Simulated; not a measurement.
# AlPt2: one candidate structure, part 4 of 4

Aim: relax AlPt2 from this start, structure listed in a database for this formula (Pnma, No. 62), and see where it ends.

DFT PBE, scalar-relativistic, plane waves, PAW.

## 5. Changed: xc_grid 4, preconditioner local_kerker

Input file input.yaml:

```yaml
crystal:
  lattice:
    - [5.4626404766, 0.0, 0.0]
    - [0.0, 4.1061774201, 0.0]
    - [0.0, 0.0, 7.9915422731]
  atoms:
    - { symbol: Al, position: [0.8101113511, 0.75, 0.8965616279] }
    - { symbol: Al, position: [0.1898886489, 0.25, 0.1034383721] }
    - { symbol: Al, position: [0.3101113511, 0.75, 0.6034383721] }
    - { symbol: Al, position: [0.6898886489, 0.25, 0.3965616279] }
    - { symbol: Pt, position: [0.455469497, 0.75, 0.2901556559] }
    - { symbol: Pt, position: [0.544530503, 0.25, 0.7098443441] }
    - { symbol: Pt, position: [0.955469497, 0.75, 0.2098443441] }
    - { symbol: Pt, position: [0.044530503, 0.25, 0.7901556559] }
    - { symbol: Pt, position: [0.3396987094, 0.75, 0.931093842] }
    - { symbol: Pt, position: [0.6603012906, 0.25, 0.068906158] }
    - { symbol: Pt, position: [0.8396987094, 0.75, 0.568906158] }
    - { symbol: Pt, position: [0.1603012906, 0.25, 0.431093842] }
basis:
  ecutwfc: 420
  xc_grid: 4
kpoints:
  mp_grid: { grid: [8, 10, 6] }
hamiltonian:
  xc: pbe
scf:
  occupations: { method: gaussian, width: 0.1 }
  mixing: { preconditioner: local_kerker }
output:
  forces: true
  eigenvalues: true
  stress: true
```

The run is started by

```sh
> dft run input.yaml --threads 1 --pin off --max-ram 2560MiB --backend cpu --events-out ev --progress --plain --runs-dir out
```

What it wrote, shortened:

```text
Warning: RAYON_NUM_THREADS=1 ignored (pool sized by the plan → 1); use --threads N
[...]
Pseudopotentials: kind: paw
Pseudopotential: Al, paw, valence charge 3, recommended cutoff 420 eV (normal), Al.paw
Pseudopotential: Pt, paw, valence charge 18, recommended cutoff 420 eV (normal), Pt.paw
Functional definition: PBE
[...]
Crystal: 12 atoms, lattice volume = 179.255 Å³
[...]
  atom   5  Pt    -0.00016018     0.00000000    -0.00028505
  atom   6  Pt     0.00016018    -0.00000000     0.00028505
  atom   7  Pt    -0.00016018     0.00000000     0.00028505
  atom   8  Pt     0.00016018    -0.00000000    -0.00028505
[...]
--- Stress (GPa, compression-positive) ---
        0.008610       0.000000      -0.000000
        0.000000       0.004298      -0.000000
       -0.000000      -0.000000       0.006762
  P = ⅓ Tr σ = 0.0066 GPa (0.066 kbar)
--- Band table (eV; the first three rows and the last of 120) ---
[...]
```

Wall time 1.8 min (1 thread of Arm Neoverse V1, shared host); peak memory 1.4 GiB.

```
    run     ending  energy change  pressure (GPa)  gap (eV)  force (eV/Å)  cycles     time
 step 4  converged              0             0.0      0.00          0.00       -   13 min
variant  converged   0.0 meV/atom             0.0      0.00          0.00       6  1.8 min
```

Changing the numerical grids and mixing hardly moves the energy: 0.0 meV/atom.

## 6. Results

The summary covers parts 1 to 4. Changes of volume or cell count from the first structure of part 1.

Formation energies count from the elements, computed with the same settings in runs not shown here.

```
                          quantity                                                                      value
                              cell  a = 5.463 Å, b = 4.106 Å, c = 7.992 Å, α = 90.00°, β = 90.00°, γ = 90.00°
                       space group                                                              Pnma (No. 62)
                            volume                                                              14.94 Å³/atom
                   gap on the mesh                                                               none (metal)
formation energy from the elements                                                             -0.849 eV/atom
```

**Reading.** The space group stayed Pnma, and from the first guess the volume went from 14.61 to 14.94 Å³/atom. With -0.85 eV/atom it lies under the elements, which doesn't yet make it stable against other compounds of them. Spin-orbit coupling is left out for Pt.
